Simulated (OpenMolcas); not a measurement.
# Ni⁴⁺ among point charges: CASSCF and CASPT2 levels and susceptibility, part 2 of 2

Aim: the splitting of the states of Ni⁴⁺ in the field of 2 point charges, its lowest levels with spin-orbit coupling and its magnetic susceptibility.

OpenMolcas 26.06; ANO-RCC-VDZP, DKH2, active space 6 electrons in 5 orbitals (3d), orbitals: per spin and parity. Surroundings: 2 point charges of -3 e arranged as a linear pair (D∞h), 1.84 Å from the ion.

## 6. State interaction with spin-orbit coupling

Input file a.inp:

```
&RASSI
NrOfJobIphs=3 5 45 50
1 2 3 4 5
1 2 3 4 5 6 7 8 9 10 11 12 13 14 15 16 17 18 19 20 21 22 23 24 25 26 27
28 29 30 31 32 33 34 35 36 37 38 39 40 41 42 43 44 45
1 2 3 4 5 6 7 8 9 10 11 12 13 14 15 16 17 18 19 20 21 22 23 24 25 26 27
28 29 30 31 32 33 34 35 36 37 38 39 40 41 42 43 44 45 46 47 48 49 50
IphNames
JOB001
JOB002
JOB003
EJob
SpinOrbit
DIPRint=1.0
SOCoupling=1000.0
Subsets=2
Property=9
'ANGMOM' 1 'ANGMOM' 2 'ANGMOM' 3 'MLTPL  1' 1 'MLTPL  1' 2 'MLTPL  1' 3
'AMFI' 1 'AMFI' 2 'AMFI' 3
SOProperty=3
'ANGMOM' 1 'ANGMOM' 2 'ANGMOM' 3
```

The log of the run:

```text
SPIN-FREE ENERGIES:
  (Shifted by EMIN (a.u.) =      -1521.9530668788)

 SF State       Relative EMIN(au)   Rel lowest level(eV)    D:o, cm**(-1)      L_eff

     1             0.0000000000        0.0000000000              0.0000         2.0
     2             0.0000000000        0.0000000000              0.0000         2.0
     3             0.0530678038        1.4440485053          11647.0367         2.0
     4             0.0530678038        1.4440485053          11647.0367         2.0
     5             0.0780850172        2.1248015621          17137.6804         2.0
     6             0.1396294195        3.7995100641          30645.1154         4.4
     7             0.1396294195        3.7995100641          30645.1154         4.4
     8             0.1429060341        3.8886712920          31364.2492         4.7
     9             0.1452204698        3.9516502951          31872.2091         4.8
    10             0.1452204698        3.9516502951          31872.2091         4.8
    11             0.1458551677        3.9689213054          32011.5092         4.7
    12             0.1458551677        3.9689213054          32011.5092         4.7
    13             0.1503845612        4.0921723803          33005.5961         4.7
    14             0.1503845612        4.0921723803          33005.5961         4.7
    15             0.1622508320        4.4150700589          35609.9415         2.5
    16             0.1622508320        4.4150700589          35609.9415         2.5
    17             0.1645596748        4.4778968713          36116.6740         1.7
    18             0.1729596765        4.7064725625          37960.2612         3.0
    19             0.1729596765        4.7064725625          37960.2612         3.0
    20             0.1819169559        4.9502125517          39926.1568         5.0
    21             0.1819169559        4.9502125517          39926.1568         5.0
    22             0.1830035633        4.9797806442          40164.6396         3.5
    23             0.1830035633        4.9797806442          40164.6396         3.5
    24             0.1876979570        5.1075216058          41194.9399         3.6
    25             0.1908778860        5.1940518806          41892.8537         2.4
    26             0.1908778860        5.1940518806          41892.8537         2.4
    27             0.1986920910        5.4066872311          43607.8734         2.9
    51             0.1991733091        5.4197818448          43713.4886         5.7
    52             0.2013011226        5.4776825998          44180.4897         5.8
    53             0.2013011226        5.4776825998          44180.4897         5.8
    28             0.2033395872        5.5331520456          44627.8809         3.4
    29             0.2033395872        5.5331520456          44627.8809         3.4
    31             0.2034317855        5.5356608890          44648.1161         4.1
    30             0.2034317855        5.5356608890          44648.1161         4.1
    54             0.2065786138        5.6212904494          45338.7651         5.8
    55             0.2065786138        5.6212904494          45338.7651         5.8
    33             0.2154506944        5.8627120613          47285.9617         4.2
    32             0.2154506944        5.8627120613          47285.9617         4.2
    56             0.2157442242        5.8706994142          47350.3841         5.8
    57             0.2157442242        5.8706994142          47350.3841         5.8
Eigenvalues of complex Hamiltonian:
   -----------------------------------
  (Shifted by EMIN (a.u.) =      -1521.9530668788)

 SO State       Relative EMIN(au)   Rel lowest level(eV)    D:o, cm**(-1)     J-value

     1            -0.0042224638        0.0000000000              0.0000         1.6
     2            -0.0042224638        0.0000000000              0.0000         1.6
     3            -0.0022918977        0.0525333793            423.7103         2.2
     4            -0.0022918977        0.0525333793            423.7103         2.2
     5            -0.0003837018        0.1044580355            842.5109         2.5
     6            -0.0003837018        0.1044580355            842.5109         2.5
     7             0.0015039658        0.1558240863           1256.8060         2.3
     8             0.0015039658        0.1558240863           1256.8060         2.3
     9             0.0033710178        0.2066291610           1666.5766         1.6
    10             0.0033753734        0.2067476824           1667.5325         1.6
    11             0.0508400121        1.4983262990          12084.8166         2.1
    12             0.0508400121        1.4983262990          12084.8166         2.1
    13             0.0515841985        1.5185766406          12248.1466         2.8
    14             0.0515841985        1.5185766406          12248.1466         2.8
    15             0.0523584562        1.5396452670          12418.0765         3.0
    16             0.0523584562        1.5396452670          12418.0765         3.0
    17             0.0528941777        1.5542229924          12535.6538         3.1
    18             0.0538678490        1.5807179376          12749.3500         2.7
    19             0.0544921651        1.5977064443          12886.3715         2.3
    20             0.0544921651        1.5977064443          12886.3715         2.3
    21             0.0779581391        2.2362481262          18036.5575         2.2
    22             0.0779581391        2.2362481262          18036.5575         2.2
    23             0.0782673938        2.2446633753          18104.4311         2.5
    24             0.0782673938        2.2446633753          18104.4311         2.5
    25             0.0783665589        2.2473617965          18126.1953         2.6
    26             0.1345235659        3.7754718027          30451.2337         3.3
    27             0.1345235659        3.7754718027          30451.2337         3.3
    28             0.1391101539        3.9002792205          31457.8734         3.7
    29             0.1391101539        3.9002792205          31457.8734         3.7
    30             0.1416548185        3.9695230720          32016.3627         5.5
    31             0.1417687885        3.9726243533          32041.3763         5.4
    32             0.1417687885        3.9726243533          32041.3763         5.4
    33             0.1421979285        3.9843018482          32135.5616         4.2
    34             0.1421979285        3.9843018482          32135.5616         4.2
    35             0.1427351773        3.9989211319          32253.4741         5.2
    36             0.1427351773        3.9989211319          32253.4741         5.2
    37             0.1438355790        4.0288645890          32494.9844         3.7
    38             0.1438355790        4.0288645890          32494.9844         3.7
    39             0.1450328866        4.0614449877          32757.7630         4.6
    40             0.1450328866        4.0614449877          32757.7630         4.6
    41             0.1460319915        4.0886320176          32977.0412         3.9
Weights of the five most important spin-orbit-free states for each spin-orbit state.

 SO State  Total energy (au)           Spin-free states, spin, and weights
 -------------------------------------------------------------------------------------------------------
    1        -0.004222       1 2.0  0.4990    2 2.0  0.4990   23 1.0  0.0007   22 1.0  0.0007    7 1.0  0.0003
    2        -0.004222       1 2.0  0.4990    2 2.0  0.4990   23 1.0  0.0007   22 1.0  0.0007    7 1.0  0.0003
    3        -0.002292       2 2.0  0.4985    1 2.0  0.4985    3 2.0  0.0007    4 2.0  0.0007   22 1.0  0.0004
    4        -0.002292       2 2.0  0.4985    1 2.0  0.4985    3 2.0  0.0007    4 2.0  0.0007   23 1.0  0.0004
    5        -0.000384       2 2.0  0.6161    1 2.0  0.3802    4 2.0  0.0011    3 2.0  0.0011   19 1.0  0.0004
    6        -0.000384       1 2.0  0.6161    2 2.0  0.3802    3 2.0  0.0011    4 2.0  0.0011   18 1.0  0.0004
    7         0.001504       1 2.0  0.4980    2 2.0  0.4980    4 2.0  0.0011    3 2.0  0.0011   16 1.0  0.0005
    8         0.001504       1 2.0  0.4980    2 2.0  0.4980    3 2.0  0.0011    4 2.0  0.0011   15 1.0  0.0005
    9         0.003371       2 2.0  0.4980    1 2.0  0.4980   16 1.0  0.0010   15 1.0  0.0010    3 2.0  0.0007
   10         0.003375       2 2.0  0.4981    1 2.0  0.4981   15 1.0  0.0009   16 1.0  0.0009    3 2.0  0.0007
   11         0.050840       3 2.0  0.4982    4 2.0  0.4982    2 2.0  0.0008    1 2.0  0.0008   19 1.0  0.0004
   12         0.050840       4 2.0  0.4982    3 2.0  0.4982    2 2.0  0.0008    1 2.0  0.0008   19 1.0  0.0004
```

These steps took 23 s in all on 1 thread of Arm Neoverse V1, shared host.

States without spin-orbit coupling:

| state | degeneracy | E (cm-1) | free-ion L (%) |
| --- | --- | --- | --- |
| 5Delta | 2 | 0 | D (100) |
| 5Pi | 2 | 11647 | D (100) |
| 5Sigma | 1 | 17138 | D (100) |
| 3Phi | 2 | 30645 | H (53) |
| 3Sigma | 1 | 31364 | H (85) |
| 3Pi | 2 | 31872 | H (86) |
| 3Delta | 2 | 32012 | H (76) |
| 3Gamma | 2 | 33006 | H (64) |
| 3Pi | 2 | 35610 | P (35) |
| 3Sigma | 1 | 36117 | P (74) |
| 3Delta | 2 | 37960 | F (68) |
| 3H | 2 | 39926 | H (100) |
| 3Phi | 2 | 40165 | F (78) |
| 3Sigma | 1 | 41195 | G (74) |
| 3Pi | 2 | 41893 | P (55) |
| 3Sigma | 1 | 43608 | F (63) |
| 1Sigma | 1 | 43713 | I (86) |
| 1Pi | 2 | 44180 | I (88) |
| 3Pi | 2 | 44628 | F (49) |
| 3Delta | 2 | 44648 | G (68) |
| 1Delta | 2 | 45339 | I (91) |
| 3Phi | 2 | 47286 | G (66) |
| 1Phi | 2 | 47350 | I (92) |
| 1Gamma | 2 | 48378 | G (88) |

With spin-orbit coupling:

```json
{"E (cm-1)": "0.0", "Degeneracy": "2", "2S+1": "5", "g": "0.00 0.00 12.01"}
{"E (cm-1)": "423.7", "Degeneracy": "2", "2S+1": "5", "g": "0.00 0.00 8.01"}
{"E (cm-1)": "842.5", "Degeneracy": "2", "2S+1": "5", "g": "0.00 0.00 4.00"}
{"E (cm-1)": "1257", "Degeneracy": "2", "2S+1": "5", "g": ""}
{"E (cm-1)": "1667", "Degeneracy": "1", "2S+1": "5", "g": ""}
{"E (cm-1)": "1668", "Degeneracy": "1", "2S+1": "5", "g": ""}
{"E (cm-1)": "12085", "Degeneracy": "2", "2S+1": "5", "g": "0.00 0.00 10.00"}
{"E (cm-1)": "12248", "Degeneracy": "2", "2S+1": "5", "g": "0.00 0.00 6.02"}
{"E (cm-1)": "12418", "Degeneracy": "2", "2S+1": "5", "g": "0.00 0.00 2.17"}
{"E (cm-1)": "12536", "Degeneracy": "1", "2S+1": "5", "g": ""}
{"E (cm-1)": "12749", "Degeneracy": "1", "2S+1": "5", "g": ""}
{"E (cm-1)": "12886", "Degeneracy": "2", "2S+1": "5", "g": "0.00 0.00 5.84"}
{"E (cm-1)": "18037", "Degeneracy": "2", "2S+1": "5", "g": "0.00 0.00 7.98"}
{"E (cm-1)": "18104", "Degeneracy": "2", "2S+1": "5", "g": "0.00 0.00 3.99"}
{"E (cm-1)": "18126", "Degeneracy": "1", "2S+1": "5", "g": ""}
{"E (cm-1)": "30451", "Degeneracy": "2", "2S+1": "3", "g": "0.00 0.00 9.97"}
{"E (cm-1)": "31458", "Degeneracy": "2", "2S+1": "3", "g": "0.00 0.00 6.01"}
{"E (cm-1)": "32016", "Degeneracy": "1", "2S+1": "3", "g": ""}
{"E (cm-1)": "32041", "Degeneracy": "2", "2S+1": "3", "g": "0.00 0.00 3.62"}
{"E (cm-1)": "32136", "Degeneracy": "2", "2S+1": "3", "g": "0.00 0.00 7.98"}
{"E (cm-1)": "32253", "Degeneracy": "2", "2S+1": "3", "g": "0.00 0.00 5.34"}
{"E (cm-1)": "32495", "Degeneracy": "2", "2S+1": "3", "g": "0.00 0.00 2.40"}
{"E (cm-1)": "32758", "Degeneracy": "2", "2S+1": "3", "g": "0.00 0.00 2.24"}
{"E (cm-1)": "32977", "Degeneracy": "2", "2S+1": "3", "g": "0.00 0.00 4.28"}
```

The table of states holds 24 of 58 computed; the rest, higher up, is left out. Principal g values are given for doublets only; a zero marks a field direction without first-order Zeeman splitting.

Powder χT (cm³ K/mol): 4.51 at 2 K, 4.52 at 5 K, 4.54 at 10 K, 4.57 at 20 K, 4.68 at 50 K, 4.84 at 100 K, 4.97 at 150 K, 5.05 at 200 K, 5.09 at 250 K, 5.10 at 300 K.

Orbitals of the lowest block (energies include the constant potential of the surroundings):

| shell | space | energy (hartree) | mean occupation | ⟨r²⟩ (bohr²) |
| --- | --- | --- | --- | --- |
| 1s | inactive | -309.3291 | 2.000 | 0.00389 |
| 2s | inactive | -39.2363 | 2.000 | 0.0700 |
| 2p | inactive | -33.6950 | 6.000 | 0.0566 |
| 3s | inactive | -5.5526 | 2.000 | 0.627 |
| 3p | inactive | -3.8287 | 6.000 | 0.680 |
| 3d | RAS2 |  | 6.000 | 0.902 |

## 7. CASPT2: IPEA 0.25, imaginary shift 0.1 (closed shells correlated: 3s 3p)

Input file a.inp:

```
>>> COPY JOB001 $Project.JobIph
&CASPT2
Multistate=5 1 2 3 4 5
NoMult
Frozen=2 3
IPEA=0.25
Imaginary=0.1
MaxIter=60
WThr=0.0 0.3 0.05
PrWF=0.5
NoMix
>>> COPY JOB002 $Project.JobIph
&CASPT2
Multistate=45 1 2 3 4 5 6 7 8 9 10 11 12 13 14 15 16 17 18 19 20 21 22
23 24 25 26 27 28 29 30 31 32 33 34 35 36 37 38 39 40 41 42 43 44 45
NoMult
Frozen=2 3
IPEA=0.25
Imaginary=0.1
MaxIter=60
WThr=0.0 0.3 0.05
PrWF=0.5
NoMix
>>> COPY JOB003 $Project.JobIph
&CASPT2
Multistate=50 1 2 3 4 5 6 7 8 9 10 11 12 13 14 15 16 17 18 19 20 21 22
23 24 25 26 27 28 29 30 31 32 33 34 35 36 37 38 39 40 41 42 43 44 45 46
47 48 49 50
NoMult
Frozen=2 3
IPEA=0.25
Imaginary=0.1
MaxIter=60
WThr=0.0 0.3 0.05
PrWF=0.5
NoMix
```

On the command line:

```console
$ OMP_NUM_THREADS=1 MOLCAS_MEM=1689 MOLCAS_PROJECT=a pymolcas a.inp > a.log
```

The log of the run, shortened:

```text
[...]
      Active orbitals                            5   0
[...]
      E2 (Variational):          -0.2977355645
      Total energy:           -1522.2508024433
[...]
::    CASPT2 Root  1     Total energy:  -1522.25080244
::    CASPT2 Root  2     Total energy:  -1522.25080160
[...]
::    CASPT2 Root 27     Total energy:  -1521.98616142
::    CASPT2 Root 28     Total energy:  -1521.97919519
::    CASPT2 Root 29     Total energy:  -1521.95935233
::    CASPT2 Root 30     Total energy:  -1521.95936792
```

This run: 6.5 s of run time, 1 thread of Arm Neoverse V1, shared host.

SS-CASPT2: lowest energy less the reference's lowest, -0.2977 hartree; reference weights 0.957 to 0.966.

States without spin-orbit coupling:

| state | degeneracy | E (cm-1) | free-ion L (%) |
| --- | --- | --- | --- |
| 5Delta | 2 | 0 | D (100) |
| 5Pi | 2 | 12217 | D (100) |
| 5Sigma | 1 | 17904 | D (100) |
| 3Phi | 2 | 29351 | H (53) |
| 3Sigma | 1 | 30067 | H (85) |
| 3Pi | 2 | 30656 | H (86) |
| 3Delta | 2 | 31118 | H (76) |
| 3Gamma | 2 | 31634 | H (64) |
| 3Sigma | 1 | 31859 | P (74) |
| 3Pi | 2 | 32160 | P (35) |
| 3Delta | 2 | 34711 | F (68) |
| 3Phi | 2 | 37890 | F (78) |
| 3Pi | 2 | 38162 | P (55) |
| 3Sigma | 1 | 38559 | G (74) |
| 3H | 2 | 39371 | H (100) |
| 3Sigma | 1 | 40089 | F (63) |
| 3Pi | 2 | 42109 | F (49) |
| 1Sigma | 1 | 42204 | I (86) |
| 3Delta | 2 | 42614 | G (68) |
| 1Pi | 2 | 42767 | I (88) |
| 1Delta | 2 | 44211 | I (91) |
| 1Gamma | 2 | 45516 | G (88) |
| 3Phi | 2 | 45811 | G (66) |
| 1Phi | 2 | 46091 | I (92) |

With spin-orbit coupling:

```tsv
E (cm-1)	Degeneracy	2S+1	g
0	2	5	0.00 0.00 12.00
420	2	5	0.00 0.00 8.01
840	2	5	0.00 0.00 4.00
1260	2	5	
1660	1	5	
1660	1	5	
12650	2	5	0.00 0.00 10.00
12810	2	5	0.00 0.00 6.01
12980	2	5	0.00 0.00 2.18
13090	1	5	
13320	1	5	
13450	2	5	0.00 0.00 5.82
18790	2	5	0.00 0.00 7.98
18850	2	5	0.00 0.00 3.99
18870	1	5	
29160	2	3	0.00 0.00 9.97
30160	2	3	0.00 0.00 6.00
30640	1	3	
30730	2	3	0.00 0.00 3.67
31040	2	3	0.00 0.00 5.09
31200	2	3	0.00 0.00 2.79
31240	2	3	0.00 0.00 7.99
31300	1	3	
31480	2	3	0.00 0.00 2.51
```

Powder χT (cm³ K/mol): 4.51 at 2 K, 4.52 at 5 K, 4.54 at 10 K, 4.57 at 20 K, 4.68 at 50 K, 4.84 at 100 K, 4.97 at 150 K, 5.05 at 200 K, 5.09 at 250 K, 5.10 at 300 K.

## 8. The methods side by side

A. CASSCF
B. SS-CASPT2, IPEA 0.25, imaginary shift 0.1 (closed shells correlated: 3s 3p)

| method | ground state | first state of that spin (cm-1) | first gap with spin-orbit (cm-1) | χT at 300 K |
| --- | --- | --- | --- | --- |
| A | 5Delta | 5Pi 11650 | 423.7 | 5.10 |
| B | 5Delta | 5Pi 12220 | 424.7 | 5.10 |

## 9. What came out

The summary covers parts 1 to 2.

| quantity | value |
| --- | --- |
| method | SS-CASPT2, IPEA 0.25, imaginary shift 0.1 (closed shells correlated: 3s 3p) |
| spin-free ground state | 5Delta, 2-fold in its orbital part |
| first state of the same spin within the active space | 5Pi at 12200 cm⁻¹ |
| lowest level | 2-fold, g = 0.00, 0.00, 12.00 |
| next level | 424.7 cm⁻¹ |
| χT at 300 K | 5.10 cm³ K/mol |
| effective moment at 300 K | 6.39 μB |

Cost by method:

| method | time of its own steps | time with the reference |
| --- | --- | --- |
| A. CASSCF | 23 s | 23 s |
| B. SS-CASPT2, IPEA 0.25, imaginary shift 0.1, +3s 3p | 6.5 s | 29 s |

Times are of one thread on a shared host.

The spin-free ground state (5Delta) comes to 100 % from free-ion D terms and keeps the highest spin of the shell. χT at 300 K is 5.10, against 3.01 cm³ K/mol for the spin alone, so orbital moment adds to it. An active space of the d shell alone favours high spin; real ions in strong fields can be low spin. CASPT2 does not keep the components of a term degenerate, and the means are used. The field of point charges can differ much from that of real complexes. With metal d orbitals alone active, the gaps between spin states are rough; where two lie within a few thousand cm-1, their order is open. Point charges carry no covalency, so the field is a model and not that of real ligands.
